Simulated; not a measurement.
# CsO2: relaxation, part 3 of 3

The task: find the equilibrium structure of CsO2.

DFT LDA, scalar-relativistic, plane waves, PAW.

## (4) Relaxing cell and atoms

File input.yaml:

```yaml
crystal:
  lattice:
    - [-2.1010359539, 2.1010359539, 3.4801780398]
    - [2.1010359539, -2.1010359539, 3.4801780398]
    - [2.1010359539, 2.1010359539, -3.4801780398]
  atoms:
    - { symbol: Cs, position: [0.0, 0.0, 0.0] }
    - { symbol: O, position: [0.4057834851, 0.4057834851, 0.0] }
    - { symbol: O, position: [0.5942165149, 0.5942165149, 0.0] }
basis:
  ecutwfc: 420
kpoints:
  mp_grid: { grid: [14, 14, 14] }
hamiltonian:
  xc: lda
scf:
  occupations: { method: gaussian, width: 0.1 }
output:
  forces: true
  stress: true
  eigenvalues: true
relax:
  adjacent_minimum: "off"
  f_tol: 0.005
  max_steps: 80
  cell: { stress_tol: 0.05 }
```

Started as:

```console
> dft run input.yaml --threads 1 --pin off --max-ram 3072MiB --backend cpu --events-out ev --progress --plain --runs-dir out
```

Log:

```text
Warning: RAYON_NUM_THREADS=1 ignored (pool sized by the plan → 1); use --threads N
Engine: dft, x86_64-unknown-linux-gnu
Pseudopotentials: kind: paw
Pseudopotential: Cs, paw, valence charge 9, recommended cutoff 420 eV (normal), Cs.paw
Pseudopotential: O, paw, valence charge 6, recommended cutoff 420 eV (normal), O.paw
Functional definition: SPW92
  exchange = slater_x
  correlation = pw_c
Crystal: 3 atoms, lattice volume = 61.451 Å³
Basis set: ecut = 420 eV, 1199 PW (Γ)
Bands: 15, of which v1, the nominal top of the filled ones, is band 11 counted from 1 (10 counted from 0)
Symmetry: 16 space group operations
Space group: I4/mmm (ITA 139), of the structure as read, at distance tolerance 3.9e-5 Å
k-points: 244 of 2744
Non-local potential: Cs, projectors of the file, l = 0: 3, l = 1: 2, l = 2: 2, l = 3: 2
Non-local potential: O, projectors of the file, l = 0: 2, l = 1: 2, l = 2: 1
PAW form: soft (Blöchl's): semilocal exchange-correlation on the pseudo side does not see the compensation charge
PAW frozen core: Cs, regenerated for the run's functional, and the local potential with it (the file was generated under x = pbe(κ = 0.804, μ = 0.2195149727645171), c = pbe(β = 0.06672455060314922))
PAW frozen core: O, regenerated for the run's functional, and the local potential with it (the file was generated under x = pbe(κ = 0.804, μ = 0.2195149727645171), c = pbe(β = 0.06672455060314922))
PAW one-centre angular grid: Cs, 194 points (default); XC on 64 Gauss nodes
PAW one-centre angular grid: O, 110 points (default); XC on 64 Gauss nodes
Initial density: superposition of atomic densities (neutral atoms: chi_scale 0, normalization atom), corrected by the library's trained network
Initial wavefunctions: pseudopotential atomic-orbital guess
Functional: x = slater, c = lda
SCF iter   1: F=—  HF=-6612.824535 eV  |F-HF|=—  |Δ(HF+E_count)|=         —  Δρ=1.48e-2  dr2=1.51e-1  ethr=1.77e-3  ⟨swp⟩=5.5  Hψ=20678  notcnv=0
preconditioner: auto → LDOS  [metal: Δε(μ)=0.005 eV  Ē_g=13.488 eV  σ=0.100 eV  W_gap=0.03  n_scr=14 (ndim 8)  ℏωp=20.6 eV  f_vac=0.057  D(μ)=7.40/eV (n_scr^D=104)  β→1.0]
SCF iter   2: F=—  HF=-6612.788772 eV  |F-HF|=—  |Δ(HF+E_count)|=   3.58e-2  Δρ=6.65e-3  dr2=3.34e-2  ethr=7.18e-4  ⟨swp⟩=2.0  Hψ=6402  notcnv=0
SCF iter   3: F=—  HF=-6612.780308 eV  |F-HF|=—  |Δ(HF+E_count)|=   8.46e-3  Δρ=1.91e-3  dr2=2.71e-3  ethr=1.59e-4  ⟨swp⟩=2.6  Hψ=5816  notcnv=0
SCF iter   4: F=—  HF=-6612.779566 eV  |F-HF|=—  |Δ(HF+E_count)|=   7.42e-4  Δρ=4.32e-4  dr2=6.16e-5  ethr=1.29e-5  ⟨swp⟩=2.5  Hψ=6067  notcnv=0
SCF iter   5: F=—  HF=-6612.779545 eV  |F-HF|=—  |Δ(HF+E_count)|=   2.11e-5  Δρ=6.79e-5  dr2=1.25e-6  ethr=2.93e-7  ⟨swp⟩=2.0  Hψ=6225  notcnv=0
SCF iter   6: F=-6612.779545 eV  HF=-6612.779545 eV  |F-HF|=2.01e-10  |Δ(HF+E_count)|=   2.94e-7  Δρ=8.47e-6  dr2=3.08e-8  ethr=4.76e-10  ⟨swp⟩=7.0  Hψ=18512  notcnv=0
SCF 1 converged in 6 iterations: F = -6612.779545 eV  dr2 = 3.08e-8
relax step   1: F+E_penalty+E_count = -6612.77954516 eV  Δ(F+E_penalty+E_count) = +0.000e0 eV  max|allowed force component| = 1.171e-2 eV/Å  Δτ_max = 0.0000 Å  P = -0.002 GPa  Ω = 61.451 Å³  (6 SCF iters, dr2 threshold 1.00e-7 eV, accepted)
Basis set: ecut = 420 eV, 1215 PW (Γ)
Initial density: handed on by an earlier stage of this run
Initial wavefunctions: those handed on with the density
iter 1 solved again at ethr=1.59e-7 eV; its pass at ethr=3.10e-3 eV (dr2=3.33e-5 eV) is discarded
SCF iter   1: F=—  HF=-6612.779615 eV  |F-HF|=—  |Δ(HF+E_count)|=         —  Δρ=5.04e-4  dr2=4.26e-5  ethr=1.59e-7  ⟨swp⟩=2.0  Hψ=23455  notcnv=0
preconditioner: auto → LDOS  [metal: Δε(μ)=0.003 eV  Ē_g=13.553 eV  σ=0.100 eV  W_gap=0.02  n_scr=14 (ndim 8)  ℏωp=20.6 eV  f_vac=0.041  D(μ)=8.15/eV (n_scr^D=128)  β→1.0]
SCF iter   2: F=—  HF=-6612.779606 eV  |F-HF|=—  |Δ(HF+E_count)|=   9.12e-6  Δρ=1.42e-4  dr2=6.00e-6  ethr=1.59e-7  ⟨swp⟩=2.0  Hψ=5802  notcnv=0
SCF iter   3: F=—  HF=-6612.779604 eV  |F-HF|=—  |Δ(HF+E_count)|=   2.24e-6  Δρ=3.40e-5  dr2=8.35e-7  ethr=2.86e-8  ⟨swp⟩=2.0  Hψ=5765  notcnv=0
SCF iter   4: F=—  HF=-6612.779604 eV  |F-HF|=—  |Δ(HF+E_count)|=   1.90e-7  Δρ=1.52e-5  dr2=1.49e-7  ethr=3.98e-9  ⟨swp⟩=2.1  Hψ=5701  notcnv=0
SCF iter   5: F=-6612.779604 eV  HF=-6612.779604 eV  |F-HF|=7.82e-9  |Δ(HF+E_count)|=   3.77e-8  Δρ=3.52e-6  dr2=1.01e-8  ethr=1.57e-10  ⟨swp⟩=4.0  Hψ=12341  notcnv=0
SCF 2 converged in 5 iterations: F = -6612.779604 eV  dr2 = 1.01e-8
relax step   2: F+E_penalty+E_count = -6612.77960376 eV  Δ(F+E_penalty+E_count) = -5.860e-5 eV  max|allowed force component| = 2.730e-3 eV/Å  Δτ_max = 0.0015 Å  P = -0.001 GPa  Ω = 61.451 Å³  energy of the carried Pulay correction = -1.384e-6 eV  (5 SCF iters, dr2 threshold 3.30e-8 eV, accepted)
Initial wavefunctions: pseudopotential atomic-orbital guess (no wavefunctions were taken with the density)
iter 1 solved again at ethr=2.87e-7 eV; its pass at ethr=3.10e-3 eV (dr2=6.02e-5 eV) is discarded
SCF iter   1: F=—  HF=-6612.779437 eV  |F-HF|=—  |Δ(HF+E_count)|=         —  Δρ=5.54e-5  dr2=6.26e-8  ethr=2.87e-7  ⟨swp⟩=3.0  Hψ=30911  notcnv=0
preconditioner: auto → LDOS  [metal: Δε(μ)=0.003 eV  Ē_g=13.553 eV  σ=0.100 eV  W_gap=0.02  n_scr=14 (ndim 8)  ℏωp=20.6 eV  f_vac=0.040  D(μ)=8.14/eV (n_scr^D=128)  β→1.0]
SCF iter   2: F=—  HF=-6612.779439 eV  |F-HF|=—  |Δ(HF+E_count)|=   1.99e-6  Δρ=3.70e-6  dr2=7.19e-9  ethr=2.98e-10  ⟨swp⟩=2.2  Hψ=5770  notcnv=0
SCF iter   3: F=—  HF=-6612.779439 eV  |F-HF|=—  |Δ(HF+E_count)|=   1.76e-9  Δρ=1.40e-6  dr2=1.49e-9  ethr=3.43e-11  ⟨swp⟩=2.1  Hψ=5789  notcnv=0
SCF iter   4: F=—  HF=-6612.779439 eV  |F-HF|=—  |Δ(HF+E_count)|=  6.60e-10  Δρ=1.25e-6  dr2=5.12e-10  ethr=7.11e-12  ⟨swp⟩=2.5  Hψ=5822  notcnv=0
SCF iter   5: F=—  HF=-6612.779439 eV  |F-HF|=—  |Δ(HF+E_count)|=  2.07e-10  Δρ=2.73e-7  dr2=3.07e-11  ethr=2.44e-12  ⟨swp⟩=2.0  Hψ=5688  notcnv=0
SCF iter   6: F=-6612.779439 eV  HF=-6612.779439 eV  |F-HF|=9.09e-13  |Δ(HF+E_count)|=  6.37e-12  Δρ=2.56e-8  dr2=2.34e-13  ethr=1.00e-12  ⟨swp⟩=5.3  Hψ=14936  notcnv=0
SCF 3 converged in 6 iterations: F = -6612.779439 eV  dr2 = 2.34e-13
relax step   3: F+E_penalty+E_count = -6612.77943854 eV  Δ(F+E_penalty+E_count) = +1.652e-4 eV  max|allowed force component| = 2.626e-3 eV/Å  Δτ_max = 0.0000 Å  P = -0.005 GPa  Ω = 61.451 Å³  stress off target by 2.08e-1 GPa  SCF on the basis re-selected at this cell (its energy is not comparable with the rows above)  (6 SCF iters)
basis re-selected at this cell: Δ(F+E_penalty+E_count) = +1.652e-4 eV, ΔP = -0.005 GPa vs the last step (what re-selecting the basis moved, of the pressure what is left beyond the Pulay correction that the steps carried, after the strain that the cell walked since its last selection, with what the two solves' SCF thresholds leave and, on support functions, any second-order correction that the steps lacked; it is no measure of the basis error at this ecutwfc). This SCF's stress stands 2.08e-1 GPa from its target on what of the cell is left free (relax.cell.stress_tol is 5.00e-2 GPa) and its largest allowed force component is 2.63e-3 eV/Å (relax.f_tol is 5.00e-3 eV/Å): not within both, so this SCF does not close the relaxation
Crystal: 3 atoms, lattice volume = 61.469 Å³
iter 1 solved again at ethr=1.63e-7 eV; its pass at ethr=3.10e-3 eV (dr2=3.43e-5 eV) is discarded
SCF iter   1: F=—  HF=-6612.779297 eV  |F-HF|=—  |Δ(HF+E_count)|=         —  Δρ=5.15e-4  dr2=4.48e-5  ethr=1.63e-7  ⟨swp⟩=2.0  Hψ=23459  notcnv=0
preconditioner: auto → LDOS  [metal: Δε(μ)=0.001 eV  Ē_g=13.553 eV  σ=0.100 eV  W_gap=0.00  n_scr=14 (ndim 8)  ℏωp=20.6 eV  f_vac=0.040  D(μ)=8.08/eV (n_scr^D=128)  β→1.0]
SCF iter   2: F=—  HF=-6612.779287 eV  |F-HF|=—  |Δ(HF+E_count)|=   1.03e-5  Δρ=1.49e-4  dr2=6.37e-6  ethr=1.63e-7  ⟨swp⟩=2.0  Hψ=5805  notcnv=0
SCF iter   3: F=—  HF=-6612.779285 eV  |F-HF|=—  |Δ(HF+E_count)|=   2.05e-6  Δρ=3.10e-5  dr2=6.72e-7  ethr=3.04e-8  ⟨swp⟩=2.0  Hψ=5765  notcnv=0
SCF iter   4: F=-6612.779285 eV  HF=-6612.779285 eV  |F-HF|=7.42e-8  |Δ(HF+E_count)|=   1.46e-7  Δρ=1.22e-5  dr2=1.01e-7  ethr=5.15e-10  ⟨swp⟩=5.0  Hψ=15948  notcnv=0
SCF 4 converged in 4 iterations: F = -6612.779285 eV  dr2 = 1.01e-7
relax step   4: F+E_penalty+E_count = -6612.77928489 eV  Δ(F+E_penalty+E_count) = +1.537e-4 eV  max|allowed force component| = 5.984e-3 eV/Å  Δτ_max = 0.0015 Å  P = -0.010 GPa  Ω = 61.469 Å³  energy of the carried Pulay correction = -2.956e-4 eV  (4 SCF iters, dr2 threshold 1.08e-7 eV, accepted)
Crystal: 3 atoms, lattice volume = 61.460 Å³
iter 1 solved again at ethr=1.49e-9 eV; its pass at ethr=3.10e-3 eV (dr2=3.12e-7 eV) is discarded
SCF iter   1: F=—  HF=-6612.779314 eV  |F-HF|=—  |Δ(HF+E_count)|=         —  Δρ=1.90e-5  dr2=3.24e-7  ethr=1.49e-9  ⟨swp⟩=2.4  Hψ=21913  notcnv=0
preconditioner: auto → LDOS  [metal: Δε(μ)=0.001 eV  Ē_g=13.554 eV  σ=0.100 eV  W_gap=0.00  n_scr=14 (ndim 8)  ℏωp=20.6 eV  f_vac=0.040  D(μ)=8.08/eV (n_scr^D=128)  β→1.0]
SCF iter   2: F=—  HF=-6612.779314 eV  |F-HF|=—  |Δ(HF+E_count)|=   8.44e-8  Δρ=1.20e-5  dr2=7.55e-8  ethr=1.49e-9  ⟨swp⟩=2.2  Hψ=5726  notcnv=0
SCF iter   3: F=—  HF=-6612.779314 eV  |F-HF|=—  |Δ(HF+E_count)|=   1.64e-8  Δρ=5.88e-6  dr2=2.39e-8  ethr=3.60e-10  ⟨swp⟩=2.0  Hψ=5580  notcnv=0
SCF iter   4: F=-6612.779314 eV  HF=-6612.779314 eV  |F-HF|=2.07e-10  |Δ(HF+E_count)|=   7.33e-9  Δρ=8.13e-7  dr2=4.27e-10  ethr=1.07e-11  ⟨swp⟩=3.3  Hψ=14609  notcnv=0
SCF 5 converged in 4 iterations: F = -6612.779314 eV  dr2 = 4.27e-10
relax step   5: F+E_penalty+E_count = -6612.77931359 eV  Δ(F+E_penalty+E_count) = -2.869e-5 eV  max|allowed force component| = 3.200e-3 eV/Å  Δτ_max = 0.0000 Å  P = -0.002 GPa  Ω = 61.460 Å³  energy of the carried Pulay correction = -2.674e-4 eV  (4 SCF iters, dr2 threshold 2.24e-9 eV, accepted)
iter 1 solved again at ethr=2.82e-7 eV; its pass at ethr=3.10e-3 eV (dr2=5.93e-5 eV) is discarded
SCF iter   1: F=—  HF=-6612.779546 eV  |F-HF|=—  |Δ(HF+E_count)|=         —  Δρ=4.60e-5  dr2=4.66e-8  ethr=2.82e-7  ⟨swp⟩=3.0  Hψ=30958  notcnv=0
eigensolver tolerance schedule: the retry pair's looser diagonalisation over-reported the residual by 1271.85 of it (diagonalisation noise at 0.13 of the residual, at the tolerance the schedule requests for it); recorded, not acted on — ethr = c·dr2/N_el stays at c = 1.0e-1
preconditioner: auto → LDOS  [metal: Δε(μ)=0.001 eV  Ē_g=13.554 eV  σ=0.100 eV  W_gap=0.01  n_scr=14 (ndim 8)  ℏωp=20.6 eV  f_vac=0.040  D(μ)=8.08/eV (n_scr^D=128)  β→1.0]
SCF iter   2: F=—  HF=-6612.779548 eV  |F-HF|=—  |Δ(HF+E_count)|=   1.70e-6  Δρ=3.25e-6  dr2=4.26e-9  ethr=2.22e-10  ⟨swp⟩=2.2  Hψ=6229  notcnv=0
SCF iter   3: F=—  HF=-6612.779548 eV  |F-HF|=—  |Δ(HF+E_count)|=   1.24e-9  Δρ=7.67e-7  dr2=3.76e-10  ethr=2.03e-11  ⟨swp⟩=2.2  Hψ=5787  notcnv=0
SCF iter   4: F=—  HF=-6612.779548 eV  |F-HF|=—  |Δ(HF+E_count)|=  6.37e-11  Δρ=4.19e-7  dr2=1.22e-10  ethr=1.79e-12  ⟨swp⟩=1.0  Hψ=3669  notcnv=0
SCF iter   5: F=-6612.779548 eV  HF=-6612.779548 eV  |F-HF|=1.82e-12  |Δ(HF+E_count)|=  3.18e-11  Δρ=6.21e-8  dr2=1.23e-12  ethr=1.00e-12  ⟨swp⟩=4.3  Hψ=17193  notcnv=0
SCF 6 converged in 5 iterations: F = -6612.779548 eV  dr2 = 1.23e-12
relax step   6: F+E_penalty+E_count = -6612.77954754 eV  Δ(F+E_penalty+E_count) = -2.340e-4 eV  max|allowed force component| = 3.070e-3 eV/Å  Δτ_max = 0.0000 Å  P = +0.004 GPa  Ω = 61.460 Å³  stress off target by 1.53e-2 GPa  SCF on the basis re-selected at this cell (its energy is not comparable with the rows above)  (5 SCF iters)
basis re-selected at this cell: Δ(F+E_penalty+E_count) = -2.340e-4 eV, ΔP = +0.006 GPa vs the last step (what re-selecting the basis moved, of the pressure what is left beyond the Pulay correction that the steps carried, after the strain that the cell walked since its last selection, with what the two solves' SCF thresholds leave and, on support functions, any second-order correction that the steps lacked; it is no measure of the basis error at this ecutwfc). This SCF's stress stands 1.53e-2 GPa from its target on what of the cell is left free (relax.cell.stress_tol is 5.00e-2 GPa) and its largest allowed force component is 3.07e-3 eV/Å (relax.f_tol is 5.00e-3 eV/Å): within both
SCF converged after 5 iterations
Free energy (F): -6612.779548 eV
Harris-Foulkes:  -6612.779548 eV  (|F-HF|=1.82e-12)
Internal energy: -6612.739136 eV  (E = F + TS)
E sigma→0 (E₀):  -6612.759342 eV
Entropy (-TS):   -0.040412 eV (-13.471 meV/atom)
Fermi energy:    4.962801 eV
--- Per-component energies (eV) ---
  E_band       = -88.014164
  E_kinetic    = 488.172038
  E_local      = -1112.759234  (includes V_loc(G=0)·N_el)
  E_nonlocal   = 133.463284
  E_hartree    = 404.602317
  E_xc         = -316.476232
  E_vxc        = -311.297917  (∫ρ·V_xc dr)
  E_paw        = -5195.511217  (= ΣΔE_a)
  E_vpaw       = -94.801701  (= ΣTr[D̂ρ^β])
  E_aug_tail   = 0.004724  (compensation charges beyond the density's cutoff)
  E_ewald      = -1014.699215
  E_core_change = 0.464399  (= ΣΔE_core)
  E_smearing   = -0.040412  (= −TS)
  E_closure    = 0.000000  (closes the sum)
  Σ components = -6612.779548   (vs F -6612.779548, Δ=0.00e0)
--- Forces (eV/Å), atoms counted from 1 ---
  atom   1  Cs     0.00000000     0.00000000     0.00000000
  atom   2  O      0.00000000    -0.00000000     0.00307012
  atom   3  O      0.00000000    -0.00000000    -0.00307012
  max |Σ_I F_I| component: 2.60e-18 eV/Å
--- Stress (GPa, compression-positive) ---
        0.013191       0.000000       0.000000
        0.000000       0.013191       0.000000
        0.000000       0.000000      -0.015337
  P = ⅓ Tr σ = 0.0037 GPa (0.037 kbar)
--- Band table (eV; the first three rows and the last of 244) ---
  k-point 0: bands = ["-18.7169", "-15.1420", "-8.6781", "-2.2083", "-2.2083", "-1.8411", "-1.7012", "0.1972", "0.1972", "4.4792", "4.4792", "9.3468", "10.1544", "12.7112", "12.9099"]
  k-point 1: bands = ["-18.7098", "-15.1469", "-8.6846", "-2.2526", "-2.1645", "-1.7883", "-1.7089", "-0.0034", "0.2134", "4.4488", "4.5381", "9.5477", "10.3302", "12.5895", "12.7744"]
  k-point 2: bands = ["-18.6906", "-15.1574", "-8.7032", "-2.3732", "-2.1197", "-1.7251", "-1.6002", "-0.4662", "0.2602", "4.3653", "4.6879", "10.0484", "10.8411", "12.0610", "12.6715"]
  k-point 243: bands = ["-18.6305", "-15.1508", "-9.0692", "-2.6652", "-2.6652", "-1.8309", "-1.5054", "0.4884", "0.4884", "5.1163", "5.1163", "8.6916", "11.1772", "11.9240", "13.6771"]
--- Relaxed structure (4 steps of the walk, 4 accepted, 2 SCFs on fresh bases) ---
  F+E_penalty+E_count = -6612.77954754 eV   max|allowed force component| = 3.070e-3 eV/Å   (the final SCF, on the basis selected at the relaxed cell)
  cell:  # Å, volume = 61.4601 Å³
    - [-2.1013952574212382, 2.1013952574212382, 3.479507900173219]
    - [2.1013952574212382, -2.1013952574212382, 3.479507900173219]
    - [2.1013952574212382, 2.1013952574212382, -3.479507900173219]
  atoms:
    - { symbol: Cs, position: [3.1151105704613164e-20, 3.1151105704613164e-20, 9.548513540091745e-37] }
    - { symbol: O, position: [0.40578136748282573, 0.40578136748282573, -8.703100914028374e-36] }
    - { symbol: O, position: [0.5942186325171748, 0.5942186325171748, 2.1008978092200223e-35] }
```

It took 97 s on 1 thread of AMD EPYC 7R43 (Zen 3), shared host; peak memory 0.55 GiB.

The steps of the relaxation:

| step | energy from step 1 (eV/cell) | largest force component (eV/Å) | pressure (GPa) | volume (Å³) |
| --- | --- | --- | --- | --- |
| 1 | 0.0000 | 0.0117 | 0.00 | 61.45 |
| 2 | -0.0001 | 0.0027 | 0.00 | 61.45 |
| 3 | 0.0001 | 0.0026 | -0.01 | 61.45 |
| 4 | 0.0003 | 0.0060 | -0.01 | 61.47 |
| 5 | 0.0002 | 0.0032 | 0.00 | 61.46 |
| 6 | 0.0000 | 0.0031 | 0.00 | 61.46 |

Step 1 is the start. Steps 3, 6 each repeat the geometry before them on a plane-wave basis chosen anew, so the energy can jump there without any move.

Lengths and angles in the start's conventional setting:

|  | before | after | change |
| --- | --- | --- | --- |
| a (Å) | 4.202 | 4.203 | 0.0 % |
| b (Å) | 4.202 | 4.203 | 0.0 % |
| c (Å) | 6.960 | 6.959 | 0.0 % |
| volume (Å³/atom) | 20.48 | 20.49 | 0.0 % |
| shortest distance (Å) | 1.312 | 1.311 | 0.0 % |
| space group (0.01 Å) | I4/mmm | I4/mmm | same |

The run keeps the 16 symmetry operations of the start, so it could not have lowered the symmetry.

## (5) Changing settings: mp_grid.grid [11, 11, 11], occupations.method fermi_dirac, occupations.width 0.15

File input.yaml:

```yaml
crystal:
  lattice:
    - [-2.1013952574, 2.1013952574, 3.4795079002]
    - [2.1013952574, -2.1013952574, 3.4795079002]
    - [2.1013952574, 2.1013952574, -3.4795079002]
  atoms:
    - { symbol: Cs, position: [0.0, 0.0, 0.0] }
    - { symbol: O, position: [0.4057813675, 0.4057813675, 0.0] }
    - { symbol: O, position: [0.5942186325, 0.5942186325, 0.0] }
basis:
  ecutwfc: 420
kpoints:
  mp_grid: { grid: [11, 11, 11] }
hamiltonian:
  xc: lda
scf:
  occupations: { method: fermi_dirac, width: 0.15 }
output:
  forces: true
  eigenvalues: true
  stress: true
```

Started as:

```console
> dft run input.yaml --threads 1 --pin off --max-ram 3072MiB --backend cpu --events-out ev --progress --plain --runs-dir out
```

Log, cut to the lines that bear on the results:

```text
Warning: RAYON_NUM_THREADS=1 ignored (pool sized by the plan → 1); use --threads N
[...]
Pseudopotentials: kind: paw
Pseudopotential: Cs, paw, valence charge 9, recommended cutoff 420 eV (normal), Cs.paw
Pseudopotential: O, paw, valence charge 6, recommended cutoff 420 eV (normal), O.paw
Functional definition: SPW92
[...]
Crystal: 3 atoms, lattice volume = 61.460 Å³
Basis set: ecut = 420 eV, 1199 PW (Γ)
[...]
  atom   3  O      0.00000000     0.00000000     0.02344817
[...]
--- Stress (GPa, compression-positive) ---
        0.096134       0.000000       0.000000
        0.000000       0.096134       0.000000
        0.000000      -0.000000       0.691547
  P = ⅓ Tr σ = 0.2946 GPa (2.946 kbar)
--- Band table (eV; the first three rows and the last of 126) ---
  k-point 0: bands = ["-18.6777", "-15.1488", "-8.6433", "-2.2037", "-2.2037", "-1.8106", "-1.7106", "0.2219", "0.2219", "4.5113", "4.5113", "9.3517", "10.1539", "12.7128", "12.9464"]
[...]
```

Wall time 7 s (1 thread of AMD EPYC 7R43 (Zen 3), shared host); peak memory 0.43 GiB.

```csv
run,ending,energy change,pressure (GPa),gap (eV),force (eV/Å),cycles,time
step 4,converged,0,0.0,0.00,0.00,-,97 s
variant,converged,-17.5 meV/atom (σ→0),0.3,0.00,0.02,6,7 s
```

Changing the k-point mesh and smearing moves the energy by -17.5 meV/atom (σ→0 values), and the largest force goes from 0.00 to 0.02 eV/Å. More than one kind of setting changed, and this run alone doesn't tell their shares apart. The variant is not converged in its settings.

## (6) Summary of results

What follows sums up all 3 parts. Changes of volume or cell count from the first structure of part 1.

```
                                                                                                           quantity                                                                      value
                                                                                        relaxed cell (conventional)  a = 4.203 Å, b = 4.203 Å, c = 6.959 Å, α = 90.00°, β = 90.00°, γ = 90.00°
                                                                                               space group (0.01 Å)                                                           I4/mmm (No. 139)
                                                                                                             volume                                                              20.49 Å³/atom
                                            formation energy (elements from runs with the same settings, not shown)                                                              -1.06 eV/atom
                                                                                                    gap on the mesh                                                               none (metal)
step 5, run with mp_grid.grid [11, 11, 11], occupations.method fermi_dirac, occupations.width 0.15 (against step 4)              -17.5 meV/atom; the largest force goes from 0.00 to 0.02 eV/Å
```

The cell shrank by 16.6 % in volume on relaxing. LDA usually gives cells that are too small. With holes in the anion's p shell and no spin polarisation, a magnetic state may well lie lower, so these values are doubtful.
